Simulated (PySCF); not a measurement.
# ethylcyclopentane (C7H14): geometry, NMR shifts, spin-spin couplings and electronic excitations

Aim: predict the NMR shifts, spin-spin couplings and electronic excitations of ethylcyclopentane (C7H14) (`CCC1CCCC1`).

The runs use PySCF 2.14.0, with density-fitted response routines of our own; the level of theory stands in each step. All values are computed, except where a source is named. Atoms are numbered from 0 throughout.

## Step 1: Starting geometry

21 atoms, charge 0, multiplicity 1; geometry from: GFN2-xTB.

Bonds of the start (Å): C0–C1 1.52, C1–C2 1.53, C2–C3 1.53, C3–C4 1.52, C4–C5 1.53, C5–C6 1.54, C6–C2 1.54, C0–H7 1.09, C0–H8 1.09, C0–H9 1.09, C1–H10 1.09, C1–H11 1.09, C2–H12 1.09, C3–H13 1.09, C3–H14 1.09, C4–H15 1.09, C4–H16 1.09, C5–H17 1.09, C5–H18 1.09, C6–H19 1.09, C6–H20 1.09.

## Step 2: Optimising the geometry at PBE0-D3(BJ)/def2-SVP

What the job is given:

```
{"job": {"xc": "PBE0", "basis": "def2-SVP", "d3": "d3bj", "grid": 1, "kind": "geom"}, "charge": 0, "multiplicity": 1}
C      2.658299    -0.465241     0.206128
C      1.565531     0.552474    -0.100129
C      0.220971     0.162232     0.510413
C     -0.836028     1.265254     0.369666
C     -2.157466     0.508165     0.425841
C     -1.878944    -0.715666    -0.444002
C     -0.416381    -1.081061    -0.147011
H      2.391260    -1.445457    -0.181074
H      2.805670    -0.552595     1.280405
H      3.600835    -0.162905    -0.244884
H      1.862632     1.527326     0.294869
H      1.453874     0.654848    -1.182296
H      0.373909    -0.035128     1.576179
H     -0.733490     1.754313    -0.601064
H     -0.747344     2.022798     1.147608
H     -2.999758     1.096186     0.063221
H     -2.366569     0.200881     1.452066
H     -1.991611    -0.445733    -1.495212
H     -2.560262    -1.539463    -0.234922
H      0.106610    -1.346365    -1.065651
H     -0.360659    -1.937922     0.524083
```

**Question.** This job is followed by: GIAO PBE0/pcSseg-1 NMR shielding, non-relativistic, gas phase; B3LYP/pcJ-1 indirect spin-spin coupling, non-relativistic, gas phase; TDDFT CAM-B3LYP/def2-SVPD, vertical, gas phase, core orbitals frozen in the response; GIAO B3LYP/pcSseg-1 NMR shielding, non-relativistic, gas phase. What will the session give for the following? point group; rotational constants (main isotopes); ¹³C shifts against TMS (PBE0/pcSseg-1, means over atoms taken as alike); ¹H shifts against TMS (PBE0/pcSseg-1, means over atoms taken as alike); largest coupling of the table (B3LYP/pcJ-1); lowest singlet (CAM-B3LYP/def2-SVPD); brightest single state of those computed; lowest triplet; range of the shift of C2.

The runs gave:

```
                                                               quantity                                                  value
                                                            point group                                                     C1
                                   rotational constants (main isotopes)                                   5.44, 1.66, 1.40 GHz
¹³C shifts against TMS (PBE0/pcSseg-1, means over atoms taken as alike)                       43.1, 34.6, 32.8, 29.2, 15.8 ppm
 ¹H shifts against TMS (PBE0/pcSseg-1, means over atoms taken as alike)           1.67, 1.48, 1.47, 1.46, 1.18, 0.96, 0.96 ppm
                               measured, and computed on the same scale  C2 δ 42.3, 43.1; C3 δ 32.6, 34.6; C4 δ 25.4, 29.2 ppm
                            largest coupling of the table (B3LYP/pcJ-1)                               ¹J(C,H) C3–H14, 136.1 Hz
                                   lowest singlet (CAM-B3LYP/def2-SVPD)                            8.45 eV (147 nm), f = 0.002
                               brightest single state of those computed                            state 8, 9.18 eV, f = 0.035
                                                         lowest triplet                                                8.16 eV
                                               range of the shift of C2                                       43.1 to 45.2 ppm
```

What this shows: Over 3 steps the energy fell by 0.055 eV; of the close pairs, C0–H7 changed most, 1.087 to 1.101 Å. 3 measured ¹³C shifts can be compared: mean absolute error 2.2 ppm, mean signed error +2.2 ppm. Vibration, temperature and solvent are missing from the calculation, and it holds one conformer, so part of the miss against the measured shifts is not the functional's. In the run at B3LYP/pcJ-1, the largest coupling of the table is C3–H14 (mean over like pairs), 136.1 Hz, of which the Fermi-contact term gives 134.3 Hz. Couplings across rotatable bonds belong to this one conformer; where others are populated, the observed values are averages, and the simulated multiplets take (2 J gauche + J anti)/3 across rotating chain bonds. The first singlet state (HOMO→LUMO 0.82) lies at 8.45 eV and is weak; of the 10 states computed, the strongest absorption comes from state 8 at 9.18 eV. The lowest triplet lies 0.29 eV below the lowest singlet (triplets in Tamm-Dancoff, singlets in full TDDFT). The dipole moment, 0.07 D, compares with 0.00 D measured (one conformer here). In ppm, C2 moves most: its shift spreads over 2.1 ppm, from 43.1 (PBE0/pcSseg-1) to 45.2 (B3LYP/pcSseg-1).

**Sources of the measured values.**

Pretsch, Buehlmann, Badertscher, Structure Determination of Organic Compounds, 4th ed. (2009) reports, for a solution: ¹³C shift of C2 against TMS 42.3 ppm; ¹³C shift of C3, C6 against TMS 32.6 ppm; ¹³C shift of C4, C5 against TMS 25.4 ppm.

Muller, Mokrushina, Arlt, J. Chem. Eng. Data 57 (2012) 1231, supporting information reports: dipole moment (phase not stated) 0 D.

Wall times with 21 atoms in the input: PBE0/pcSseg-1 NMR shielding, 55 s; B3LYP/pcSseg-1 NMR shielding, 56 s; PBE0-D3(BJ)/def2-SVP geometry optimisation, 72 s; B3LYP/pcJ-1 indirect spin-spin coupling, 2.7 min; TDDFT CAM-B3LYP/def2-SVPD, 13 min. They ran on one thread (processor not recorded). This isn't a like-for-like benchmark.
